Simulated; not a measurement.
# Mo2N: convergence and cost

Aim, for Mo2N: relax the cell with several choices of dispersion correction.

Computed with an electronic-structure code (DFT r2SCAN, scalar-relativistic, plane waves, PAW for the base; runs at other levels say so in their headings and inputs, unless a step's input says otherwise).

2 further runs of the same task are left out: 2 that didn't finish.

## (1) Starting point

Symmetry: R-3m, No. 166, trigonal system. Conventional cell: a = 2.882 Å, b = 2.882 Å, c = 15.006 Å, α = 90.00°, β = 90.00°, γ = 120.00°. Mo (site symmetry 3m) has 3 N at 2.15 Å as nearest neighbours. N (site symmetry -3m) has 6 Mo at 2.15 Å as nearest neighbours.

Structure file:

```xyz
3
Lattice="1.4408 0.8318 5.0021 -1.4408 0.8318 5.0021 0.0000 -1.6637 5.0021" Properties=species:S:1:pos:R:3 pbc="T T T"
Mo    0.0000    0.0000    3.6449
Mo    0.0000    0.0000   11.3614
N     0.0000    0.0000    0.0000
```

Source of the structure: the Materials Project (structure only). It is taken as it stands there.

## (2) The base run, which the others are set against

input.yaml reads:

```yaml
crystal:
  lattice:
    - [1.4407811828, 0.8318354038, 5.0020960731]
    - [-1.4407811828, 0.8318354038, 5.0020960731]
    - [0.0, -1.6636708075, 5.0020960731]
  atoms:
    - { symbol: Mo, position: [0.24289148, 0.24289148, 0.24289148] }
    - { symbol: Mo, position: [0.75710852, 0.75710852, 0.75710852] }
    - { symbol: "N", position: [0.0, 0.0, 0.0] }
basis:
  ecutwfc: 500
kpoints:
  mp_grid: { grid: [18, 18, 18] }
hamiltonian:
  xc: r2scan
scf:
  occupations: { method: gaussian, width: 0.1 }
output:
  forces: true
  stress: true
  eigenvalues: true
  populations: true
```


## (3) Relaxing with dispersion correction D3(BJ)

input.yaml, as its differences from that of step 2:

```diff
@@ -15,2 +15,3 @@
   xc: r2scan
+  dispersion: d3bj
 scf:
@@ -21,2 +22,6 @@
   eigenvalues: true
-  populations: true
+relax:
+  adjacent_minimum: "off"
+  f_tol: 0.01
+  max_steps: 60
+  cell: { stress_tol: 0.05 }
```

Run with:

```console
$ dft run input.yaml --threads 1 --pin off --max-ram 2560MiB --backend cpu --events-out ev --progress --plain --runs-dir out
```

Log:

```text
Warning: the engine holds no damping parameters fitted to this dispersion correction and functional, so the run takes those fitted to r2scan beside the three-body term, which d3bj leaves out (hamiltonian.dispersion, under Limitations)
Warning: RAYON_NUM_THREADS=1 ignored (pool sized by the plan → 1); use --threads N
basis.fft_grid_basis auto: the FFT boxes are laid along the combinations [[1, 0, -1], [0, 1, -1], [0, 0, 1]] of the cell's own vectors, 2.882, 2.882 and 5.272 Å long. The dense box has 24×24×40 points. Along the cell's own vectors, as sized, it would have 40×40×40, 2.78 times as many. Of the 12 symmetry operations that the crystal satisfies within crystal.symmetry.tolerance (time reversal apart; of a slab, those that keep its plane) the dense box along the cell's own vectors carries 12, and the one as laid loses 8 of those. basis.fft_grid_basis: typed keeps the cell's own vectors: state it where this run's energies or levels are differenced outside the engine with another run's, or held beside a run that keeps those vectors.
Engine: dft, x86_64-unknown-linux-gnu
Pseudopotentials: kind: paw
Pseudopotential: Mo, paw, valence charge 14, recommended cutoff 500 eV (meta_gga), Mo.paw
Pseudopotential: N, paw, valence charge 5, recommended cutoff 500 eV (meta_gga), N.paw
Functional definition: r2SCAN
  parameter k0 = 0.174
  parameter k1 = 0.065
  parameter a1 = 4.9479
  exchange = r2scan_x(k0 = k0, k1 = k1, a1 = a1)
  correlation = r2scan_c
Crystal: 3 atoms, lattice volume = 35.970 Å³
Basis set: ecut = 500 eV, 895 PW (Γ), FFT grids on a1−a3, a2−a3, a3, exchange–correlation on 96×96×160 points (64 copies of the dense FFT grid, shifted against one another)
Bands: 21, of which v1, the nominal top of the filled ones, is band 17 counted from 1 (16 counted from 0)
Symmetry: 12 space group operations
Space group: R-3m (ITA 166), of the structure as read, at distance tolerance 3.3e-5 Å
k-points: 580 of 5832
Non-local potential: Mo, projectors of the file, l = 0: 3, l = 1: 2, l = 2: 2, l = 3: 1
Non-local potential: N, projectors of the file, l = 0: 2, l = 1: 2, l = 2: 1
PAW form: soft (Blöchl's): semilocal exchange-correlation on the pseudo side does not see the compensation charge
PAW frozen core: Mo, regenerated for the run's functional (the file was generated under x = pbe(κ = 0.804, μ = 0.2195149727645171), c = pbe(β = 0.06672455060314922))
PAW frozen core: N, regenerated for the run's functional (the file was generated under x = pbe(κ = 0.804, μ = 0.2195149727645171), c = pbe(β = 0.06672455060314922))
PAW one-centre angular grid: Mo, 590 points (default); XC on 160 Gauss nodes
PAW one-centre angular grid: N, 302 points (default); XC on 160 Gauss nodes
Initial density: superposition of atomic densities (neutral atoms: chi_scale 0, normalization atom), corrected by the library's trained network
Initial wavefunctions: pseudopotential atomic-orbital guess
Functional: x = r2scan, c = r2scan; τ floored in thin density (d = 2e-4 eV/Å³)
SCF iter   1: F=—  HF=-10321.629552 eV  |F-HF|=—  |Δ(HF+E_count)|=         —  Δρ=1.39e-2  dr2=4.74e-2  dr2_τ=1.20e-1  ethr=1.77e-3  ⟨swp⟩=5.3  Hψ=53996  notcnv=0
preconditioner: auto → Kerker (q_TF=auto, 2.689 Å⁻¹)  [metal: Δε(μ)=0.002 eV  Ē_g=7.761 eV  σ=0.100 eV  W_gap=0.01  n_scr=16 (ndim 8)  ℏωp=25.5 eV  f_vac=0.000  D(μ)=1.73/eV (n_scr^D=16)]
SCF iter   2: F=—  HF=-10321.696662 eV  |F-HF|=—  |Δ(HF+E_count)|=   6.71e-2  Δρ=8.49e-3  dr2=1.61e-2  dr2_τ=1.29e-3  ethr=1.44e-4  ⟨swp⟩=2.1  Hψ=23554  notcnv=0  defer=111
SCF iter   3: F=—  HF=-10321.700965 eV  |F-HF|=—  |Δ(HF+E_count)|=   4.30e-3  Δρ=3.30e-3  dr2=5.18e-3  dr2_τ=9.12e-4  ethr=4.87e-5  ⟨swp⟩=2.0  Hψ=17035  notcnv=0  defer=111
SCF iter   4: F=—  HF=-10321.700965 eV  |F-HF|=—  |Δ(HF+E_count)|=   3.44e-8  Δρ=8.62e-4  dr2=5.72e-4  dr2_τ=1.68e-5  ethr=1.57e-5  ⟨swp⟩=2.4  Hψ=15919  notcnv=0  defer=111
SCF iter   5: F=—  HF=-10321.700921 eV  |F-HF|=—  |Δ(HF+E_count)|=   4.48e-5  Δρ=2.77e-4  dr2=2.91e-5  dr2_τ=1.68e-6  ethr=1.73e-6  ⟨swp⟩=2.0  Hψ=16035  notcnv=0  defer=111
SCF iter   6: F=—  HF=-10321.700920 eV  |F-HF|=—  |Δ(HF+E_count)|=   2.61e-7  Δρ=5.43e-5  dr2=1.06e-6  dr2_τ=5.49e-8  ethr=8.82e-8  ⟨swp⟩=2.0  Hψ=17055  notcnv=0  defer=114
SCF iter   7: F=-10321.700921 eV  HF=-10321.700921 eV  |F-HF|=1.10e-8  |Δ(HF+E_count)|=   4.40e-7  Δρ=1.13e-5  dr2=3.84e-8  dr2_τ=1.70e-9  ethr=3.03e-10  ⟨swp⟩=4.1  Hψ=52580  notcnv=0
SCF 1 converged in 7 iterations: F = -10321.700921 eV  dr2 = 3.84e-8
relax step   1: F+E_penalty+E_count = -10321.70092077 eV  Δ(F+E_penalty+E_count) = +0.000e0 eV  max|allowed force component| = 1.634e-2 eV/Å  Δτ_max = 0.0000 Å  P = -4.453 GPa  Ω = 35.970 Å³  (7 SCF iters, dr2 threshold 1.00e-7 eV, accepted)
Crystal: 3 atoms, lattice volume = 34.740 Å³
Basis set: ecut = 500 eV, 863 PW (Γ), FFT grids on a1−a3, a2−a3, a3, exchange–correlation on 96×96×160 points (64 copies of the dense FFT grid, shifted against one another)
Initial density: handed on by an earlier stage of this run
Initial wavefunctions: those handed on with the density
iter 1 solved again at ethr=2.53e-5 eV; its pass at ethr=3.10e-3 eV (dr2=8.36e-3 eV) is discarded
SCF iter   1: F=—  HF=-10321.579107 eV  |F-HF|=—  |Δ(HF+E_count)|=         —  Δρ=4.91e-3  dr2=8.65e-3  dr2_τ=1.50e-1  ethr=2.53e-5  ⟨swp⟩=1.1  Hψ=73324  notcnv=0
preconditioner: auto → Kerker (q_TF=auto, 2.705 Å⁻¹)  [metal: Δε(μ)=0.006 eV  Ē_g=7.960 eV  σ=0.100 eV  W_gap=0.03  n_scr=16 (ndim 8)  ℏωp=26.0 eV  f_vac=0.000  D(μ)=1.57/eV (n_scr^D=16)]
SCF iter   2: F=—  HF=-10321.679718 eV  |F-HF|=—  |Δ(HF+E_count)|=   1.01e-1  Δρ=3.47e-3  dr2=4.81e-3  dr2_τ=1.51e-4  ethr=2.53e-5  ⟨swp⟩=2.0  Hψ=24354  notcnv=0
SCF iter   3: F=—  HF=-10321.679875 eV  |F-HF|=—  |Δ(HF+E_count)|=   1.58e-4  Δρ=1.30e-3  dr2=8.57e-4  dr2_τ=2.19e-4  ethr=1.46e-5  ⟨swp⟩=2.0  Hψ=17191  notcnv=0
SCF iter   4: F=—  HF=-10321.679815 eV  |F-HF|=—  |Δ(HF+E_count)|=   6.00e-5  Δρ=7.16e-4  dr2=8.65e-5  dr2_τ=2.07e-5  ethr=2.60e-6  ⟨swp⟩=2.2  Hψ=15948  notcnv=0
SCF iter   5: F=—  HF=-10321.679857 eV  |F-HF|=—  |Δ(HF+E_count)|=   4.18e-5  Δρ=2.82e-4  dr2=2.31e-5  dr2_τ=2.80e-6  ethr=2.62e-7  ⟨swp⟩=2.6  Hψ=18521  notcnv=0
SCF iter   6: F=—  HF=-10321.679863 eV  |F-HF|=—  |Δ(HF+E_count)|=   5.57e-6  Δρ=4.79e-5  dr2=6.72e-7  dr2_τ=4.23e-8  ethr=6.99e-8  ⟨swp⟩=2.0  Hψ=16896  notcnv=0
SCF iter   7: F=-10321.679863 eV  HF=-10321.679863 eV  |F-HF|=8.33e-9  |Δ(HF+E_count)|=   2.21e-7  Δρ=9.30e-6  dr2=2.13e-8  dr2_τ=5.48e-9  ethr=9.09e-10  ⟨swp⟩=5.3  Hψ=53511  notcnv=0
SCF 2 converged in 7 iterations: F = -10321.679863 eV  dr2 = 2.13e-8
relax step   2: F+E_penalty+E_count = -10321.67986292 eV  Δ(F+E_penalty+E_count) = +2.106e-2 eV  max|allowed force component| = 7.072e-1 eV/Å  Δτ_max = 0.0230 Å  P = +6.651 GPa  Ω = 34.740 Å³  energy of the carried Pulay correction = +7.496e-4 eV  (7 SCF iters, dr2 threshold 3.00e-7 eV, rejected (line search))
Crystal: 3 atoms, lattice volume = 35.512 Å³
Basis set: ecut = 500 eV, 889 PW (Γ), FFT grids on a1−a3, a2−a3, a3, exchange–correlation on 96×96×160 points (64 copies of the dense FFT grid, shifted against one another)
iter 1 solved again at ethr=2.60e-5 eV; its pass at ethr=3.10e-3 eV (dr2=8.59e-3 eV) is discarded
SCF iter   1: F=—  HF=-10321.638326 eV  |F-HF|=—  |Δ(HF+E_count)|=         —  Δρ=4.12e-3  dr2=8.68e-3  dr2_τ=1.01e-1  ethr=2.60e-5  ⟨swp⟩=1.1  Hψ=71072  notcnv=0
preconditioner: auto → Kerker (q_TF=auto, 2.695 Å⁻¹)  [metal: Δε(μ)=0.001 eV  Ē_g=7.834 eV  σ=0.100 eV  W_gap=0.00  n_scr=16 (ndim 8)  ℏωp=25.7 eV  f_vac=0.000  D(μ)=1.73/eV (n_scr^D=16)]
SCF iter   2: F=—  HF=-10321.707904 eV  |F-HF|=—  |Δ(HF+E_count)|=   6.96e-2  Δρ=2.68e-3  dr2=2.33e-3  dr2_τ=1.28e-4  ethr=2.60e-5  ⟨swp⟩=2.0  Hψ=22076  notcnv=0
SCF iter   3: F=—  HF=-10321.708300 eV  |F-HF|=—  |Δ(HF+E_count)|=   3.95e-4  Δρ=8.12e-4  dr2=5.82e-4  dr2_τ=4.67e-5  ethr=7.06e-6  ⟨swp⟩=2.6  Hψ=19295  notcnv=0
SCF iter   4: F=—  HF=-10321.708234 eV  |F-HF|=—  |Δ(HF+E_count)|=   6.58e-5  Δρ=4.57e-4  dr2=9.54e-5  dr2_τ=4.00e-6  ethr=1.76e-6  ⟨swp⟩=2.1  Hψ=15345  notcnv=0
SCF iter   5: F=—  HF=-10321.708223 eV  |F-HF|=—  |Δ(HF+E_count)|=   1.10e-5  Δρ=2.14e-4  dr2=2.60e-5  dr2_τ=2.58e-6  ethr=2.89e-7  ⟨swp⟩=2.0  Hψ=14838  notcnv=0
SCF iter   6: F=—  HF=-10321.708220 eV  |F-HF|=—  |Δ(HF+E_count)|=   2.93e-6  Δρ=7.33e-5  dr2=1.54e-6  dr2_τ=1.63e-7  ethr=7.87e-8  ⟨swp⟩=2.0  Hψ=16119  notcnv=0
SCF iter   7: F=—  HF=-10321.708220 eV  |F-HF|=—  |Δ(HF+E_count)|=   6.18e-7  Δρ=1.01e-5  dr2=5.08e-8  dr2_τ=2.28e-9  ethr=4.68e-9  ⟨swp⟩=2.1  Hψ=17641  notcnv=0
SCF iter   8: F=—  HF=-10321.708220 eV  |F-HF|=—  |Δ(HF+E_count)|=   1.15e-8  Δρ=2.13e-6  dr2=1.12e-9  dr2_τ=9.52e-11  ethr=1.54e-10  ⟨swp⟩=2.6  Hψ=20908  notcnv=0
SCF iter   9: F=—  HF=-10321.708220 eV  |F-HF|=—  |Δ(HF+E_count)|=  4.53e-10  Δρ=5.18e-7  dr2=1.23e-10  dr2_τ=7.64e-12  ethr=3.41e-12  ⟨swp⟩=2.1  Hψ=17646  notcnv=0
SCF iter  10: F=-10321.708220 eV  HF=-10321.708220 eV  |F-HF|=0.00e0  |Δ(HF+E_count)|=  5.46e-12  Δρ=7.09e-8  dr2=1.58e-12  dr2_τ=9.76e-14  ethr=1.00e-12  ⟨swp⟩=6.0  Hψ=55806  notcnv=0
SCF 3 converged in 10 iterations: F = -10321.708220 eV  dr2 = 1.58e-12
relax step   3: F+E_penalty+E_count = -10321.70822040 eV  Δ(F+E_penalty+E_count) = -7.300e-3 eV  max|allowed force component| = 1.618e-2 eV/Å  Δτ_max = 0.0027 Å  P = -0.360 GPa  Ω = 35.512 Å³  energy of the carried Pulay correction = +2.759e-4 eV  (10 SCF iters, accepted)
Crystal: 3 atoms, lattice volume = 35.475 Å³
iter 1 solved again at ethr=1.32e-8 eV; its pass at ethr=3.10e-3 eV (dr2=4.37e-6 eV) is discarded
SCF iter   1: F=—  HF=-10321.708226 eV  |F-HF|=—  |Δ(HF+E_count)|=         —  Δρ=1.04e-4  dr2=3.34e-6  dr2_τ=5.72e-5  ethr=1.32e-8  ⟨swp⟩=2.0  Hψ=71128  notcnv=0
preconditioner: auto → Kerker (q_TF=auto, 2.696 Å⁻¹)  [metal: Δε(μ)=0.001 eV  Ē_g=7.846 eV  σ=0.100 eV  W_gap=0.01  n_scr=16 (ndim 8)  ℏωp=25.7 eV  f_vac=0.000  D(μ)=1.71/eV (n_scr^D=16)]
SCF iter   2: F=—  HF=-10321.708289 eV  |F-HF|=—  |Δ(HF+E_count)|=   6.26e-5  Δρ=8.29e-5  dr2=2.08e-6  dr2_τ=7.98e-8  ethr=1.01e-8  ⟨swp⟩=2.0  Hψ=21837  notcnv=0
SCF iter   3: F=—  HF=-10321.708289 eV  |F-HF|=—  |Δ(HF+E_count)|=   2.70e-7  Δρ=6.84e-5  dr2=2.06e-6  dr2_τ=2.55e-7  ethr=6.31e-9  ⟨swp⟩=2.0  Hψ=17078  notcnv=0
SCF iter   4: F=-10321.708288 eV  HF=-10321.708288 eV  |F-HF|=2.12e-7  |Δ(HF+E_count)|=   3.40e-7  Δρ=1.93e-5  dr2=2.51e-7  dr2_τ=5.62e-9  ethr=9.09e-10  ⟨swp⟩=3.0  Hψ=41593  notcnv=0
SCF 4 converged in 4 iterations: F = -10321.708288 eV  dr2 = 2.51e-7
relax step   4: F+E_penalty+E_count = -10321.70828826 eV  Δ(F+E_penalty+E_count) = -6.786e-5 eV  max|allowed force component| = 2.022e-3 eV/Å  Δτ_max = 0.0002 Å  P = +0.002 GPa  Ω = 35.475 Å³  energy of the carried Pulay correction = +2.982e-4 eV  (4 SCF iters, dr2 threshold 3.00e-7 eV, accepted)
Initial wavefunctions: pseudopotential atomic-orbital guess (no wavefunctions were taken with the density)
iter 1 solved again at ethr=3.83e-8 eV; its pass at ethr=3.10e-3 eV (dr2=1.26e-5 eV) is discarded
SCF iter   1: F=—  HF=-10321.707993 eV  |F-HF|=—  |Δ(HF+E_count)|=         —  Δρ=4.98e-5  dr2=3.36e-7  dr2_τ=7.82e-7  ethr=3.83e-8  ⟨swp⟩=3.8  Hψ=89872  notcnv=0
preconditioner: auto → Kerker (q_TF=auto, 2.696 Å⁻¹)  [metal: Δε(μ)=0.001 eV  Ē_g=7.845 eV  σ=0.100 eV  W_gap=0.01  n_scr=16 (ndim 8)  ℏωp=25.7 eV  f_vac=0.000  D(μ)=1.71/eV (n_scr^D=16)]
SCF iter   2: F=—  HF=-10321.707993 eV  |F-HF|=—  |Δ(HF+E_count)|=   1.07e-7  Δρ=2.53e-5  dr2=7.68e-8  dr2_τ=2.79e-8  ethr=1.02e-9  ⟨swp⟩=2.1  Hψ=14513  notcnv=0
SCF iter   3: F=—  HF=-10321.707993 eV  |F-HF|=—  |Δ(HF+E_count)|=   2.64e-8  Δρ=6.39e-6  dr2=1.57e-8  dr2_τ=2.25e-9  ethr=2.33e-10  ⟨swp⟩=2.4  Hψ=17121  notcnv=0
SCF iter   4: F=—  HF=-10321.707993 eV  |F-HF|=—  |Δ(HF+E_count)|=  7.64e-10  Δρ=2.04e-6  dr2=1.31e-9  dr2_τ=1.30e-10  ethr=4.77e-11  ⟨swp⟩=2.0  Hψ=15823  notcnv=0
SCF iter   5: F=-10321.707993 eV  HF=-10321.707993 eV  |F-HF|=5.46e-12  |Δ(HF+E_count)|=  5.46e-11  Δρ=1.99e-7  dr2=1.81e-11  dr2_τ=4.31e-12  ethr=1.00e-12  ⟨swp⟩=5.0  Hψ=61960  notcnv=0
SCF 5 converged in 5 iterations: F = -10321.707993 eV  dr2 = 1.81e-11
relax step   5: F+E_penalty+E_count = -10321.70799264 eV  Δ(F+E_penalty+E_count) = +2.956e-4 eV  max|allowed force component| = 2.333e-3 eV/Å  Δτ_max = 0.0000 Å  P = -0.001 GPa  Ω = 35.475 Å³  stress off target by 1.56e-2 GPa  SCF on the basis re-selected at this cell (its energy is not comparable with the rows above)  (5 SCF iters)
basis re-selected at this cell: Δ(F+E_penalty+E_count) = +2.956e-4 eV, ΔP = -0.003 GPa vs the last step (what re-selecting the basis moved, of the pressure what is left beyond the Pulay correction that the steps carried, after the strain that the cell walked since its last selection, with what the two solves' SCF thresholds leave and, on support functions, any second-order correction that the steps lacked; it is no measure of the basis error at this ecutwfc). This SCF's stress stands 1.56e-2 GPa from its target on what of the cell is left free (relax.cell.stress_tol is 5.00e-2 GPa) and its largest allowed force component is 2.33e-3 eV/Å (relax.f_tol is 1.00e-2 eV/Å): within both
SCF converged after 5 iterations
Free energy (F): -10321.707993 eV
Harris-Foulkes:  -10321.707993 eV  (|F-HF|=5.46e-12)
Internal energy: -10321.699467 eV  (E = F + TS)
E sigma→0 (E₀):  -10321.703730 eV
Entropy (-TS):   -0.008526 eV (-2.842 meV/atom)
Fermi energy:    21.046614 eV
--- Per-component energies (eV) ---
  E_band       = -94.562192
  E_kinetic    = 1014.861884
  E_local      = -1647.630213  (includes V_loc(G=0)·N_el)
  E_nonlocal   = 329.381003
  E_hartree    = 538.304895
  E_xc         = -417.796111
  E_vxc        = -598.155825  (∫ρ·V_xc dr)
  E_paw        = -6563.017611  (= ΣΔE_a)
  E_vpaw       = -308.123198  (= ΣTr[D̂ρ^β])
  E_aug_tail   = 0.000018  (compensation charges beyond the density's cutoff)
  E_vtau       = 38.494328  (kinetic-family band-sum trace: ∫τ·v_τ [+ j·A + Jᵃ·Aᵃ] dr)
  E_ewald      = -3574.540910
  E_disp       = -0.790450  (pairwise vdW)
  E_core_change = -0.471972  (= ΣΔE_core)
  E_smearing   = -0.008526  (= −TS)
  E_closure    = 0.000000  (closes the sum)
  Σ components = -10321.707993   (vs F -10321.707993, Δ=0.00e0)
--- Forces (eV/Å), atoms counted from 1 ---
  atom   1  Mo     0.00000000     0.00000000     0.00233333
  atom   2  Mo     0.00000000    -0.00000000    -0.00233333
  atom   3  N      0.00000000     0.00000000    -0.00000000
  max |Σ_I F_I| component: 2.10e-30 eV/Å
--- Stress (GPa, compression-positive) ---
       -0.009397       0.000000       0.000000
        0.000000      -0.009397       0.000000
        0.000000       0.000000       0.015577
  P = ⅓ Tr σ = -0.0011 GPa (-0.011 kbar)
--- Band table (eV; the first three rows and the last of 580) ---
  k-point 0: bands = ["-42.4140", "-42.2475", "-16.3127", "-15.2427", "-15.2365", "-15.2365", "-15.1198", "-15.1198", "3.1751", "12.9712", "15.6987", "15.6987", "16.7105", "19.2144", "19.5302", "19.5302", "20.5231", "21.7028", "21.7028", "22.0610", "22.0610"]
  k-point 1: bands = ["-42.4086", "-42.2445", "-16.2994", "-15.2886", "-15.2434", "-15.2234", "-15.1531", "-15.1268", "3.2082", "13.0425", "15.4645", "15.7104", "16.8973", "19.2565", "19.4336", "19.6018", "20.2384", "21.6270", "21.6631", "22.1581", "22.3424"]
  k-point 2: bands = ["-42.3928", "-42.2358", "-16.2605", "-15.3802", "-15.2632", "-15.2491", "-15.2249", "-15.1470", "3.3009", "13.2389", "15.0184", "15.7369", "17.2047", "19.1199", "19.3674", "19.7200", "19.8043", "21.5654", "21.5892", "22.2968", "22.9222"]
  k-point 579: bands = ["-42.3784", "-42.2841", "-15.9525", "-15.6359", "-15.2210", "-15.2210", "-15.1359", "-15.1359", "3.3807", "12.6067", "15.9280", "15.9280", "16.6780", "18.8792", "19.5724", "19.5724", "20.6222", "20.6222", "21.3277", "22.4007", "22.4007"]
--- Relaxed structure (4 steps of the walk, 3 accepted, 1 SCFs on fresh bases) ---
  F+E_penalty+E_count = -10321.70799264 eV   max|allowed force component| = 2.333e-3 eV/Å   (the final SCF, on the basis selected at the relaxed cell)
  cell:  # Å, volume = 35.4753 Å³
    - [1.435018626358069, 0.8285083902365277, 4.9730208925900286]
    - [-1.435018626358069, 0.8285083902365277, 4.9730208925900286]
    - [8.077953440330355e-35, -1.6570167804233455, 4.97302089259831]
  atoms:
    - { symbol: Mo, position: [0.24272475783037098, 0.24272475783037098, 0.24272475783037104] }
    - { symbol: Mo, position: [0.7572752421696289, 0.7572752421696289, 0.757275242169629] }
    - { symbol: N, position: [-9.63331421805324e-21, -9.633314218053166e-21, -9.633314218362482e-21] }
```

Run time: 8.9 min. Hardware: 1 thread of Intel Xeon at 2.50GHz (Skylake/Cascade Lake), shared host; peak memory 0.85 GiB.

Step by step:

```csv
step,E - E(step 1) (eV/cell),largest force component (eV/Å),pressure (GPa),volume (Å³)
1,0.0000,0.0163,-4.45,35.97
2,0.0211,0.7072,6.65,34.74
3,-0.0073,0.0162,-0.36,35.51
4,-0.0074,0.0020,0.00,35.48
5,-0.0071,0.0023,0.00,35.48
```

Step 1 is the start. Step 5 repeats the geometry before it on a plane-wave basis chosen anew for that cell, so its energy need not be comparable with the rows above. Step 2 was tried and not accepted.

Lengths and angles in the start's conventional setting:

|  | before | after | change |
| --- | --- | --- | --- |
| a (Å) | 2.882 | 2.870 | -0.4 % |
| b (Å) | 2.882 | 2.870 | -0.4 % |
| c (Å) | 15.006 | 14.919 | -0.6 % |
| volume (Å³/atom) | 11.99 | 11.83 | -1.4 % |
| shortest distance (Å) | 2.147 | 2.138 | -0.4 % |
| space group (0.01 Å) | R-3m | R-3m | same |

Forces and stress were held to the start's 12 operations: a distortion of lower symmetry was not tested.

This run gives -3440.5679 eV/atom at zero smearing, volume 11.83 Å³/atom and no gap on the mesh. The log warns that the dispersion damping parameters are borrowed.

[end of part 1 of 3]
